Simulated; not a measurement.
# GeHO (quartet): from Hartree-Fock to the top rungs at angle O2–Ge1–H3 = 71.2°, cc-pVDZ

How much of the correlation energy of GeHO (quartet) does each wave-function method recover here?

Computed with an electronic-structure code, Gaussian basis. Level: cc-pVDZ, core rule «outside noble gas», up to 15 orbitals frozen.

Plan: UHF; CCSD(T) on ROHF; CCSD(T) on UHF; BCCD(T) on ROHF; CISD; CCSDT(Q) on ROHF; CCSDT(Q) on UHF; CASSCF and MRCISD+Q, 5 electrons in 5 orbitals; CASSCF and NEVPT2, 5 electrons in 5 orbitals; CASSCF and MRCISD+Q, 11 electrons in 9 orbitals; CASSCF and NEVPT4(SD), 11 electrons in 9 orbitals; CASSCF and NEVPT2, 11 electrons in 9 orbitals.

30 further runs of the same task are left out: 15 for a known fault of the program, 12 that didn't finish, 3 set aside as unsound or not needed.

### 1 The geometry

The geometry derives from a PBE0/def2-TZVP stationary point (not a proven minimum). One angle is set to the value named; bond lengths are kept. No spin-orbit coupling is included. The filled d shell of Ge may be among the frozen orbitals whatever the setting's name suggests; the logs give the count.

3 atoms, charge 0, spin multiplicity 4.

Atoms are counted from 1 here; the program's logs count them from 0.

Bond lengths: Ge1–O2 1.855 Å, Ge1–H3 1.563 Å. Angles: O2–Ge1–H3 71.2°.

In the tables R marks a restricted open-shell determinant and U an unrestricted one; 'pair' is the active space of 5 electrons in 5 orbitals; 'valence' is the active space of 11 electrons in 9 orbitals; energies count from the table's Hartree-Fock row.

### 2 UHF

in.yaml reads:

```yaml
crystal:
  periodic: [false, false, false]
  atoms:
    - {symbol: Ge, position_ang: [0.000000, -0.159940, 0.296799]}
    - {symbol: O, position_ang: [0.000000, 0.638460, -1.377687]}
    - {symbol: H, position_ang: [0.000000, 1.392042, 0.478894]}
basis:
  gaussian: {orbitals: cc-pVDZ}
magnetization: {spin_polarized: true, initial_magnetization: 3}
hamiltonian: {xc: hf}
output: {orbitals: {seedname: orbitals}}
```

Launch:

```console
> dft run in.yaml --threads 1 --pin off --events-out ev --progress --plain --max-ram 2393MiB
```

Output:

```text
Functional definition: HF
  name "HF"
  cite "Fock, Z. Phys. 61, 126 (1930) doi:10.1007/BF01340294"
  parent pbe
  exchange = exact_x
  correlation = 0
500 factors; integrals over basis functions are off by at most 1.1e-3 eV
mean field evaluation 1: about -58519.7139 eV, gradient 1.4e1 eV
mean field evaluation 2: about -58519.7413 eV, gradient 1.4e1 eV
mean field evaluation 4: about -58521.3434 eV, gradient 2.8e0 eV
mean field evaluation 8: about -58521.6929 eV, gradient 5.9e-1 eV
mean field evaluation 16: about -58521.7390 eV, gradient 3.5e-4 eV
mean field evaluation 32: about -58521.6527 eV, gradient 2.5e-1 eV
mean field evaluation 64: about -58520.6802 eV, gradient 1.9e0 eV
mean field evaluation 96: about -58521.5026 eV, gradient 3.5e-1 eV
mean field evaluation 128: about -58520.9521 eV, gradient 9.0e0 eV
mean field evaluation 160: about -58521.4878 eV, gradient 1.4e0 eV
mean field evaluation 192: about -58521.7390 eV, gradient 8.0e-6 eV
mean field -58521.73902667 eV, -2150.6342417707 hartree, gradient 8.0e-6 eV, S^2 3.775702; 2 other end points of the search recorded, 0 dependent functions left out
reference -58521.73902667 eV, -2150.6342417707 hartree; 22, 19 occupied and 24, 27 virtual orbitals, 500 factors
Total energy: -58521.73902667 eV, -2150.6342417707 hartree
```

It took 2.2 s on 1 thread of Arm Neoverse V1, shared host.

From the report: ⟨S²⟩ of the determinant 3.776 (pure quartet: 3.75).

### 3 CCSD(T) on ROHF

Changes to in.yaml since step 2:

```diff
@@ -8,4 +8,3 @@
   gaussian: {orbitals: cc-pVDZ}
-magnetization: {spin_polarized: true, initial_magnetization: 3}
-hamiltonian: {xc: hf}
-output: {orbitals: {seedname: orbitals}}
+magnetization: {spin_polarized: false, initial_magnetization: 3}
+correlation: {method: ccsd_t, electrons: outside_noble_gas}
```

Launched as before.

Output (excerpt; [...] marks lines left out):

```text
Functional definition: HF
  name "HF"
  cite "Fock, Z. Phys. 61, 126 (1930) doi:10.1007/BF01340294"
  parent pbe
[...]
500 factors; integrals over basis functions are off by at most 1.1e-3 eV
[...]
mean field -58521.52317152 eV, -2150.6263092401 hartree, gradient 1.8e-6 eV, S^2 3.750000; 15 other end points of the search recorded, 0 dependent functions left out
[...]
determinant -58521.52317152 eV, -2150.6263092401 hartree, with singles and doubles -58528.04612727 eV, -2150.8660234426 hartree
determinant -58521.29583629 eV, -2150.6179548245 hartree, with singles and doubles -58528.01156447 eV, -2150.8647532831 hartree
determinant -58519.07591248 eV, -2150.5363741293 hartree, with singles and doubles -58525.79821218 eV, -2150.7834140869 hartree
determinant -58518.72398350 eV, -2150.5234409780 hartree, with singles and doubles -58525.50106632 eV, -2150.7724941778 hartree
determinant -58518.62450694 eV, -2150.5197852818 hartree, with singles and doubles -58525.49526525 eV, -2150.7722809926 hartree
determinant -58518.61879821 eV, -2150.5195754897 hartree, with singles and doubles -58525.50993331 eV, -2150.7728200336 hartree
determinant -58521.52317152 eV, -2150.6263092401 hartree, with singles and doubles -58528.06751236 eV, -2150.8668093304 hartree
determinant -58521.29583629 eV, -2150.6179548245 hartree, with singles and doubles -58528.02818661 eV, -2150.8653641357 hartree
15 core orbitals not correlated: weight in the atoms' cores, before any rotation towards them, 0.995 or more for the frozen orbitals, at most 0.005 for the correlated occupied ones
reference -58521.52317152 eV, -2150.6263092401 hartree; 7, 4 occupied and 24, 27 virtual orbitals, 500 factors
second order -5.67231468 eV of doubles, -0.11485116 eV of singles
cycle   1  -6.54434077 eV  change    8.1e-8 eV  update   2.5e-6
perturbative correction -0.18622389 eV, -0.0068436016 hartree
Total energy: -58528.25373617 eV, -2150.8736529290 hartree
```

Wall time 17 s (1 thread of Arm Neoverse V1, shared host).

From the report: correlation -6.7306 eV; T1 0.051; largest double amplitude 0.04.

### 4 CCSD(T) on UHF

Changes to in.yaml since step 3:

```diff
@@ -8,3 +8,3 @@
   gaussian: {orbitals: cc-pVDZ}
-magnetization: {spin_polarized: false, initial_magnetization: 3}
+magnetization: {spin_polarized: true, initial_magnetization: 3}
 correlation: {method: ccsd_t, electrons: outside_noble_gas}
```

Launched as before.

Output (excerpt; [...] marks lines left out):

```text
Functional definition: HF
  name "HF"
  cite "Fock, Z. Phys. 61, 126 (1930) doi:10.1007/BF01340294"
  parent pbe
[...]
500 factors; integrals over basis functions are off by at most 1.1e-3 eV
[...]
mean field -58521.73902667 eV, -2150.6342417707 hartree, gradient 5.6e-6 eV, S^2 3.775702; 18 other end points of the search recorded, 0 dependent functions left out
determinant -58521.73902667 eV, -2150.6342417707 hartree, with singles and doubles -58528.07422093 eV, -2150.8670558656 hartree
determinant -58521.61943741 eV, -2150.6298469464 hartree, with singles and doubles -58528.04123204 eV, -2150.8658435464 hartree
determinant -58520.38503342 eV, -2150.5844834365 hartree, with singles and doubles -58526.86546569 eV, -2150.8226349299 hartree
determinant -58520.03439972 eV, -2150.5715978858 hartree, with singles and doubles -58526.00750450 eV, -2150.7911054375 hartree
[...]
determinant -58519.01633497 eV, -2150.5341846962 hartree, with singles and doubles -58525.52102644 eV, -2150.7732276988 hartree
determinant -58518.31383183 eV, -2150.5083681821 hartree, with singles and doubles -58524.93498507 eV, -2150.7516910756 hartree
determinant -58521.73902667 eV, -2150.6342417707 hartree, with singles and doubles -58528.08647659 eV, -2150.8675062526 hartree
determinant -58521.61943741 eV, -2150.6298469464 hartree, with singles and doubles -58528.04648903 eV, -2150.8660367372 hartree
15 core orbitals not correlated: weight in the atoms' cores, before any rotation towards them, 0.994 or more for the frozen orbitals, at most 0.005 for the correlated occupied ones
reference -58521.73902667 eV, -2150.6342417707 hartree; 7, 4 occupied and 24, 27 virtual orbitals, 500 factors
second order -5.59183679 eV of doubles, -0.00000000 eV of singles
cycle   1  -6.34744762 eV  change    2.3e-6 eV  update   2.7e-6
perturbative correction -0.17928321 eV, -0.0065885364 hartree
Total energy: -58528.26575749 eV, -2150.8740947045 hartree
```

Run time: 14 s. Hardware: 1 thread of Arm Neoverse V1, shared host.

From the report: ⟨S²⟩ of the determinant 3.776 (pure quartet: 3.75); correlation -6.5267 eV; T1 0.039; largest double amplitude 0.04.

### 5 BCCD(T) on ROHF

Changes to in.yaml since step 4:

```diff
@@ -8,3 +8,3 @@
   gaussian: {orbitals: cc-pVDZ}
-magnetization: {spin_polarized: true, initial_magnetization: 3}
-correlation: {method: ccsd_t, electrons: outside_noble_gas}
+magnetization: {spin_polarized: false, initial_magnetization: 3}
+correlation: {method: bccd_t, electrons: outside_noble_gas}
```

Same command.

Output (excerpt; [...] marks lines left out):

```text
Functional definition: HF
  name "HF"
  cite "Fock, Z. Phys. 61, 126 (1930) doi:10.1007/BF01340294"
  parent pbe
[...]
500 factors; integrals over basis functions are off by at most 1.1e-3 eV
[...]
mean field -58521.52317152 eV, -2150.6263092401 hartree, gradient 1.8e-6 eV, S^2 3.750000; 15 other end points of the search recorded, 0 dependent functions left out
[...]
determinant -58521.52317152 eV, -2150.6263092401 hartree, with singles and doubles -58528.04612727 eV, -2150.8660234426 hartree
determinant -58521.29583629 eV, -2150.6179548245 hartree, with singles and doubles -58528.01156447 eV, -2150.8647532831 hartree
determinant -58519.07591248 eV, -2150.5363741293 hartree, with singles and doubles -58525.79821218 eV, -2150.7834140869 hartree
determinant -58518.72398350 eV, -2150.5234409780 hartree, with singles and doubles -58525.50106632 eV, -2150.7724941778 hartree
[...]
determinant -58518.61879821 eV, -2150.5195754897 hartree, with singles and doubles -58525.50993331 eV, -2150.7728200336 hartree
determinant -58521.52317152 eV, -2150.6263092401 hartree, with singles and doubles -58528.06751236 eV, -2150.8668093304 hartree
determinant -58521.29583629 eV, -2150.6179548245 hartree, with singles and doubles -58528.02818661 eV, -2150.8653641357 hartree
15 core orbitals not correlated: weight in the atoms' cores, before any rotation towards them, 0.995 or more for the frozen orbitals, at most 0.005 for the correlated occupied ones
reference -58521.52317152 eV, -2150.6263092401 hartree; 7, 4 occupied and 24, 27 virtual orbitals, 500 factors
second order -5.67231468 eV of doubles, -0.11485116 eV of singles
cycle   1  -6.51184246 eV  change    3.2e-2 eV  update   2.5e-2
[...]
cycle  14  -6.51854765 eV  change    1.2e-7 eV  update   6.1e-6
perturbative correction -0.21275178 eV, -0.0078184836 hartree
Total energy: -58528.25447094 eV, -2150.8736799314 hartree
```

Wall time 15 s (1 thread of Arm Neoverse V1, shared host).

From the report: correlation -6.7313 eV; largest double amplitude 0.04.

### 6 CISD

Changes to in.yaml since step 5:

```diff
@@ -9,2 +9,2 @@
 magnetization: {spin_polarized: false, initial_magnetization: 3}
-correlation: {method: bccd_t, electrons: outside_noble_gas}
+correlation: {active_space: {ras: {orbitals: [4, 3, 24], electrons: 11, max_holes: 2, max_particles: 2}, fixed_orbitals: true}}
```

Launched as before.

Output (excerpt; [...] marks lines left out):

```text
Functional definition: HF
  name "HF"
  cite "Fock, Z. Phys. 61, 126 (1930) doi:10.1007/BF01340294"
  parent pbe
[...]
500 factors; integrals over basis functions are off by at most 1.1e-3 eV
[...]
mean field -58521.52317152 eV, -2150.6263092401 hartree, gradient 1.8e-6 eV, S^2 3.750000; 12 other end points of the search recorded, 0 dependent functions left out
reference -58521.52317152 eV, -2150.6263092401 hartree; 22, 19 occupied and 24, 27 virtual orbitals, 500 factors
state -58527.65019986 eV, -2150.8514733788 hartree
Total energy: -58527.65019986 eV, -2150.8514733788 hartree
```

It took 7 s on 1 thread of Arm Neoverse V1, shared host.

From the report: 62,067 determinants.

### 7 CCSDT(Q) on ROHF

Changes to in.yaml since step 6:

```diff
@@ -9,2 +9,2 @@
 magnetization: {spin_polarized: false, initial_magnetization: 3}
-correlation: {active_space: {ras: {orbitals: [4, 3, 24], electrons: 11, max_holes: 2, max_particles: 2}, fixed_orbitals: true}}
+correlation: {method: ccsdt_q, electrons: outside_noble_gas}
```

Same command.

Output (excerpt; [...] marks lines left out):

```text
Functional definition: HF
  name "HF"
  cite "Fock, Z. Phys. 61, 126 (1930) doi:10.1007/BF01340294"
  parent pbe
[...]
875 factors; integrals over basis functions are off by at most 1.5e-7 eV
[...]
mean field -58521.52342174 eV, -2150.6263184358 hartree, gradient 3.1e-6 eV, S^2 3.750000; 15 other end points of the search recorded, 0 dependent functions left out
[...]
determinant -58521.52342174 eV, -2150.6263184358 hartree, with singles and doubles -58528.04638283 eV, -2150.8660328343 hartree
determinant -58521.29607993 eV, -2150.6179637783 hartree, with singles and doubles -58528.01181375 eV, -2150.8647624439 hartree
determinant -58519.07618892 eV, -2150.5363842884 hartree, with singles and doubles -58525.79848458 eV, -2150.7834240972 hartree
determinant -58518.72424346 eV, -2150.5234505313 hartree, with singles and doubles -58525.50134484 eV, -2150.7725044131 hartree
[...]
determinant -58518.61908253 eV, -2150.5195859384 hartree, with singles and doubles -58525.51021607 eV, -2150.7728304248 hartree
determinant -58521.52342174 eV, -2150.6263184358 hartree, with singles and doubles -58528.06776744 eV, -2150.8668187041 hartree
determinant -58521.29607993 eV, -2150.6179637783 hartree, with singles and doubles -58528.02843495 eV, -2150.8653732617 hartree
[...]
15 core orbitals not correlated: weight in the atoms' cores, before any rotation towards them, 0.995 or more for the frozen orbitals, at most 0.005 for the correlated occupied ones
reference -58521.52342174 eV, -2150.6263184358 hartree; 7, 4 occupied and 24, 27 virtual orbitals, 875 factors
second order -5.67233719 eV of doubles, -0.11485100 eV of singles
cycle   1  -6.16797267 eV  change   -3.8e-1 eV  update   9.6e-2
[...]
cycle  28  -6.76919846 eV  change    7.7e-7 eV  update   1.2e-6
perturbative correction -0.01695318 eV, -0.0006230179 hartree
Total energy: -58528.30957339 eV, -2150.8757049089 hartree
```

Wall time 36 s (1 thread of Arm Neoverse V1, shared host); peak memory 0.32 GiB.

From the report: correlation -6.7862 eV; T1 0.058; largest double amplitude 0.05.

### 8 CCSDT(Q) on UHF

Changes to in.yaml since step 7:

```diff
@@ -8,3 +8,3 @@
   gaussian: {orbitals: cc-pVDZ}
-magnetization: {spin_polarized: false, initial_magnetization: 3}
+magnetization: {spin_polarized: true, initial_magnetization: 3}
 correlation: {method: ccsdt_q, electrons: outside_noble_gas}
```

Launched as before.

Output (excerpt; [...] marks lines left out):

```text
Functional definition: HF
  name "HF"
  cite "Fock, Z. Phys. 61, 126 (1930) doi:10.1007/BF01340294"
  parent pbe
[...]
875 factors; integrals over basis functions are off by at most 1.5e-7 eV
[...]
mean field -58521.73927736 eV, -2150.6342509833 hartree, gradient 2.9e-6 eV, S^2 3.775703; 18 other end points of the search recorded, 0 dependent functions left out
determinant -58521.73927736 eV, -2150.6342509833 hartree, with singles and doubles -58528.07447689 eV, -2150.8670652719 hartree
determinant -58521.61968481 eV, -2150.6298560383 hartree, with singles and doubles -58528.04148078 eV, -2150.8658526873 hartree
determinant -58520.38529968 eV, -2150.5844932215 hartree, with singles and doubles -58526.86573771 eV, -2150.8226449264 hartree
determinant -58520.03463528 eV, -2150.5716065425 hartree, with singles and doubles -58526.00774542 eV, -2150.7911142913 hartree
[...]
determinant -58518.31412608 eV, -2150.5083789956 hartree, with singles and doubles -58524.93521319 eV, -2150.7516994587 hartree
determinant -58521.73927736 eV, -2150.6342509833 hartree, with singles and doubles -58528.08673208 eV, -2150.8675156421 hartree
determinant -58521.61968481 eV, -2150.6298560383 hartree, with singles and doubles -58528.04673797 eV, -2150.8660458856 hartree
15 core orbitals not correlated: weight in the atoms' cores, before any rotation towards them, 0.994 or more for the frozen orbitals, at most 0.005 for the correlated occupied ones
reference -58521.73927736 eV, -2150.6342509833 hartree; 7, 4 occupied and 24, 27 virtual orbitals, 875 factors
second order -5.59185733 eV of doubles, -0.00000000 eV of singles
cycle   1  -5.99239155 eV  change   -4.0e-1 eV  update   9.2e-2
[...]
cycle  29  -6.56495620 eV  change    1.2e-6 eV  update   6.4e-7
perturbative correction -0.02094260 eV, -0.0007696264 hartree
Total energy: -58528.32517616 eV, -2150.8762783002 hartree
```

Wall time 35 s (1 thread of Arm Neoverse V1, shared host); peak memory 0.26 GiB.

From the report: ⟨S²⟩ of the determinant 3.776 (pure quartet: 3.75); correlation -6.5859 eV; T1 0.045; largest double amplitude 0.05.

### 9 CASSCF and MRCISD+Q, 5 electrons in 5 orbitals

Changes to in.yaml since step 8:

```diff
@@ -8,3 +8,3 @@
   gaussian: {orbitals: cc-pVDZ}
-magnetization: {spin_polarized: true, initial_magnetization: 3}
-correlation: {method: ccsdt_q, electrons: outside_noble_gas}
+magnetization: {spin_polarized: false, initial_magnetization: 3}
+correlation: {method: fic_mrcisd_q, electrons: outside_noble_gas, active_space: {window: {electrons: 5, orbitals: 5}}}
```

The command is unchanged.

Output (excerpt; [...] marks lines left out):

```text
Functional definition: HF
  name "HF"
  cite "Fock, Z. Phys. 61, 126 (1930) doi:10.1007/BF01340294"
  parent pbe
[...]
500 factors; integrals over basis functions are off by at most 1.1e-3 eV
[...]
mean field -58521.52317152 eV, -2150.6263092401 hartree, gradient 1.8e-6 eV, S^2 3.750000; 12 other end points of the search recorded, 0 dependent functions left out
reference -58521.52317152 eV, -2150.6263092401 hartree; 22, 19 occupied and 24, 27 virtual orbitals, 500 factors
state -58522.19678217 eV, -2150.6510639751 hartree
contracted CI cycle   1: correlation 0.00000000 eV, 0.0000000000 hartree, residual 2.35e1 eV
contracted CI cycle   2: correlation -5.26128808 eV, -0.1933487707 hartree, residual 3.99e0 eV
contracted CI cycle   3: correlation -5.49239888 eV, -0.2018419360 hartree, residual 1.33e0 eV
contracted CI cycle   4: correlation -5.52153479 eV, -0.2029126611 hartree, residual 5.39e-1 eV
contracted CI cycle   5: correlation -5.52685147 eV, -0.2031080451 hartree, residual 2.39e-1 eV
contracted CI cycle   6: correlation -5.52786804 eV, -0.2031454037 hartree, residual 9.45e-2 eV
contracted CI cycle   7: correlation -5.52802927 eV, -0.2031513288 hartree, residual 3.84e-2 eV
contracted CI cycle   8: correlation -5.52805862 eV, -0.2031524073 hartree, residual 1.64e-2 eV
contracted CI cycle   9: correlation -5.52806372 eV, -0.2031525947 hartree, residual 6.76e-3 eV
contracted CI cycle  10: correlation -5.52806455 eV, -0.2031526253 hartree, residual 2.59e-3 eV
contracted CI cycle  11: correlation -5.52806468 eV, -0.2031526299 hartree, residual 1.01e-3 eV
state -58522.19678217 eV, -2150.6510639751 hartree; corrected -58528.19403338 eV, -2150.8714588919 hartree
Total energy: -58528.19403338 eV, -2150.8714588919 hartree
```

Wall time 6 s (1 thread of Arm Neoverse V1, shared host).

From the report: 17 determinants; active occupations 1.96, 1.00, 1.00, 1.00, 0.04.

### 10 CASSCF and NEVPT2, 5 electrons in 5 orbitals

Changes to in.yaml since step 9:

```diff
@@ -9,2 +9,2 @@
 magnetization: {spin_polarized: false, initial_magnetization: 3}
-correlation: {method: fic_mrcisd_q, electrons: outside_noble_gas, active_space: {window: {electrons: 5, orbitals: 5}}}
+correlation: {method: sc_nevpt2, electrons: outside_noble_gas, active_space: {window: {electrons: 5, orbitals: 5}}}
```

Launched as before.

Output (excerpt; [...] marks lines left out):

```text
Functional definition: HF
  name "HF"
  cite "Fock, Z. Phys. 61, 126 (1930) doi:10.1007/BF01340294"
  parent pbe
[...]
500 factors; integrals over basis functions are off by at most 1.1e-3 eV
[...]
mean field -58521.52317152 eV, -2150.6263092401 hartree, gradient 1.8e-6 eV, S^2 3.750000; 12 other end points of the search recorded, 0 dependent functions left out
reference -58521.52317152 eV, -2150.6263092401 hartree; 22, 19 occupied and 24, 27 virtual orbitals, 500 factors
state -58522.19678217 eV, -2150.6510639751 hartree
state -58522.19678217 eV, -2150.6510639751 hartree; corrected -58527.35002580 eV, -2150.8404421855 hartree
Total energy: -58527.35002580 eV, -2150.8404421855 hartree
```

Wall time 5.5 s (1 thread of Arm Neoverse V1, shared host).

From the report: 17 determinants; active occupations 1.96, 1.00, 1.00, 1.00, 0.04.

### 11 CASSCF and MRCISD+Q, 11 electrons in 9 orbitals

Changes to in.yaml since step 10:

```diff
@@ -9,2 +9,2 @@
 magnetization: {spin_polarized: false, initial_magnetization: 3}
-correlation: {method: sc_nevpt2, electrons: outside_noble_gas, active_space: {window: {electrons: 5, orbitals: 5}}}
+correlation: {method: fic_mrcisd_q, electrons: outside_noble_gas, active_space: {window: {electrons: 11, orbitals: 9}, shells: [{species: Ge, l: s, shell: 4}, {species: Ge, l: p, shell: 4}, {species: H, l: s, shell: 1}, {species: O, l: s, shell: 2}, {species: O, l: p, shell: 2}]}}
```

Launched as before.

Output (excerpt; [...] marks lines left out):

```text
Functional definition: HF
  name "HF"
  cite "Fock, Z. Phys. 61, 126 (1930) doi:10.1007/BF01340294"
  parent pbe
[...]
875 factors; integrals over basis functions are off by at most 1.5e-7 eV
[...]
mean field -58521.52342174 eV, -2150.6263184358 hartree, gradient 3.1e-6 eV, S^2 3.750000; 12 other end points of the search recorded, 0 dependent functions left out
reference -58521.52342174 eV, -2150.6263184358 hartree; 22, 19 occupied and 24, 27 virtual orbitals, 875 factors
state -58523.00560379 eV, -2150.6807876212 hartree
contracted CI cycle   1: correlation 0.00000000 eV, 0.0000000000 hartree, residual 2.28e1 eV
contracted CI cycle   2: correlation -4.72485631 eV, -0.1736352668 hartree, residual 4.10e0 eV
contracted CI cycle   3: correlation -4.91896870 eV, -0.1807687656 hartree, residual 9.62e-1 eV
contracted CI cycle   4: correlation -4.93081576 eV, -0.1812041368 hartree, residual 2.50e-1 eV
contracted CI cycle   5: correlation -4.93154480 eV, -0.1812309286 hartree, residual 6.44e-2 eV
contracted CI cycle   6: correlation -4.93159503 eV, -0.1812327747 hartree, residual 1.59e-2 eV
contracted CI cycle   7: correlation -4.93159813 eV, -0.1812328887 hartree, residual 3.85e-3 eV
contracted CI cycle   8: correlation -4.93159831 eV, -0.1812328953 hartree, residual 8.75e-4 eV
state -58523.00560379 eV, -2150.6807876212 hartree; corrected -58528.24775802 eV, -2150.8734332359 hartree
Total energy: -58528.24775802 eV, -2150.8734332359 hartree
Checks for a lower state left out: starts, orbital_swaps
```

Wall time 8 s (1 thread of Arm Neoverse V1, shared host); peak memory 0.34 GiB.

From the report: 2,324 determinants; active occupations 2.00, 1.99, 1.97, 1.95, 1.01, 1.01, 1.00, 0.04, 0.03.

[end of part 1 of 2]
